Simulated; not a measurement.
## Cs2ThCl6: equation of state with PBE

Crystal: Cs2ThCl6.

```xyz
9
Lattice="7.6140 0.0000 0.0000 -3.8070 6.5939 0.0000 0.0000 0.0000 6.0380" Properties=species:S:1:pos:R:3 pbc="T T T"
Th    0.0000    0.0000    0.0000
Cs    3.8070    2.1980    1.5095
Cs    0.0000    4.3959    4.5285
Cl    3.8070    4.2465    4.4923
Cl    2.0329    1.1737    4.4923
Cl    5.5811    1.1737    4.4923
Cl    1.7741    5.4202    1.5457
Cl    0.0000    2.3474    1.5457
Cl   -1.7741    5.4202    1.5457
```

```json
{
  "Program": "unnamed code",
  "Task": "equation of state",
  "Functional": "PBE",
  "Potentials or basis": "built-in PAW",
  "Cutoff": "420 eV",
  "Density cutoff": "1680 eV",
  "k mesh": "4 × 4 × 5",
  "Occupations": "fermi-dirac, width 0.05 eV",
  "Spin": "no spin polarisation"
}
```

```json
{"Equilibrium volume": "31.83 Å³/atom (rough: see the caveat)", "Bulk modulus at fixed shape and positions": "35 GPa (rough)"}
```

Energy against volume, from the lowest point:
| volume (Å³/atom) | energy (meV/atom) |
| --- | --- |
| 32.335 | 0.00 |
| 33.009 | 3.63 |
| 33.683 | 9.79 |
| 34.356 | 18.21 |
| 35.030 | 28.62 |
| 35.704 | 40.81 |

All runs of the series together: 27 s on 4 threads of Arm Neoverse V1, on a shared host.

Caveat: the minimum lies near or beyond the end of the volumes run; the cell was scaled at fixed shape and fractional positions, which overstates the stiffness of a crystal with free parameters, most of all of layers and chains.
